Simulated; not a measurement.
**FeAg2O2: tuning scf mixing beta**

Input of the first run (scf mixing beta 0.05); the others differ in this setting and in those tied to it:

The input input.yaml:

```yaml
crystal:
  lattice:
    - [3.0391009506, 0.0, 0.0]
    - [-1.5195504753, 2.6319386279, 0.0]
    - [0.0, 0.0, 21.19667]
  atoms:
    - { symbol: Ag, position: [0.6666666667, 0.3333333333, 0.3538291628] }
    - { symbol: O, position: [0.6666666666, 0.3333333333, 0.4513543454] }
    - { symbol: Fe, position: [0.0, 0.0, 0.5], spin: 3.0 }
    - { symbol: O, position: [0.3333333333, 0.6666666667, 0.5486456546] }
    - { symbol: Ag, position: [0.3333333333, 0.6666666667, 0.6461708372] }
  periodic: [true, true, false]
hamiltonian:
  xc: pbe
  pseudopotentials: { kind: nc, source: spms }
magnetization:
  spin_polarized: true
kpoints:
  mp_grid: { grid: [7, 7, 1] }
scf:
  occupations: { method: methfessel_paxton, width: 0.1 }
  mixing: { beta: 0.05 }
output:
  forces: true
  eigenvalues: true
```

Potentials or basis: SPMS NC.

Command:

```console
$ dft run input.yaml --threads 8 --pin off --max-ram 65536MiB --backend cpu --events-out ev --progress --plain --runs-dir out
```

Hardware: 8 threads of Arm Neoverse N1.

| scf mixing beta | energy less the last converged row (meV/atom) | SCF cycles | wall time (s) | peak memory (GiB) |
| --- | --- | --- | --- | --- |
| 0.05 | 0.00 | 29 | 29 | 2.1 |
| 0.1 | 0.00 | 33 | 35 | 2.1 |
| 0.2 | 0.00 | 29 | 29 | 2.1 |
| 0.3 | 0.00 | 46 | 48 | 2.1 |
| 0.5 | 0.00 | 30 | 32 | 2.1 |
| 0.7 | 0.00 | 34 | 36 | 2.1 |
| 0.9 | 0.00 | 24 | 27 | 2.1 |

Fastest here: 0.9 (27 s), level within noise with 0.05, 0.2, 0.5; slowest of those that converged: 0.3 (48 s). These are single runs, one after another on one machine, so differences under about a fifth mean little.

Caveat: semilocal functionals often make such compounds metallic where correlation or magnetic order opens a gap, which also shifts bond lengths; only a ferromagnetic start was run, and an antiferromagnetic order may lie lower in energy.
